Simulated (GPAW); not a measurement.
The system is Ge3Pd.

```xyz
4
Lattice="4.1420 0.0000 0.0000 0.0000 4.1420 0.0000 0.0000 0.0000 4.1420" Properties=species:S:1:pos:R:3 pbc="T T T"
Pd    0.0000    0.0000    0.0000
Ge    2.0710    2.0710    0.0000
Ge    2.0710    0.0000    2.0710
Ge    0.0000    2.0710    2.0710
```

The cell comes from a database or a generator and needn't be the stable form of this composition.

* Program: GPAW 26.7.0
* Task: relaxation of cell and atoms
* Functional: PBEsol
* Dispersion: D4
* Potentials or basis: PAW data sets generated in the run's folder for this functional
* Cutoff: 600 eV
* Basis: pw
* k mesh: 7 × 7 × 7
* Occupations: fermi-dirac, width 0.05 eV
* Spin: no spin polarisation

At the start: pressure -6.8 GPa; volume 17.77 Å³/atom.

Question: How do energy, volume and symmetry change on relaxing?

Answer: Over 4 steps the energy falls by 29.0 meV/atom and the volume is 16.52 Å³/atom (-7.0 %); space group Pm-3m (No. 221, to 0.05 Å).

The path:
```tsv
step	energy change (eV)	largest force (eV/Å)	pressure (GPa)	volume (Å³)
1	0.0000	0.0000	-6.80	71.06
2	-0.0233	0.0000	-6.18	70.49
3	-0.1143	0.0000	0.97	65.46
4	-0.1161	0.0000	-0.10	66.09
```

Final structure:
```xyz
4
Lattice="4.0430 0.0000 0.0000 0.0000 4.0430 0.0000 0.0000 0.0000 4.0430" Properties=species:S:1:pos:R:3 pbc="T T T"
Pd    0.0000    0.0000    0.0000
Ge    2.0215    2.0215    0.0000
Ge    2.0215    0.0000    2.0215
Ge    0.0000    2.0215    2.0215
```

Caveat: the real-space grid changes only in steps as the cell moves; pairwise dispersion overbinds metals, which lowers pressure and volume.

Run time: the PBEsol+D4 cell relaxation behind this (4 atoms in its input) took 3.5 min (wall time) on one thread of Intel Xeon at 2.5 GHz (Skylake/Cascade Lake). The host was shared with other jobs.
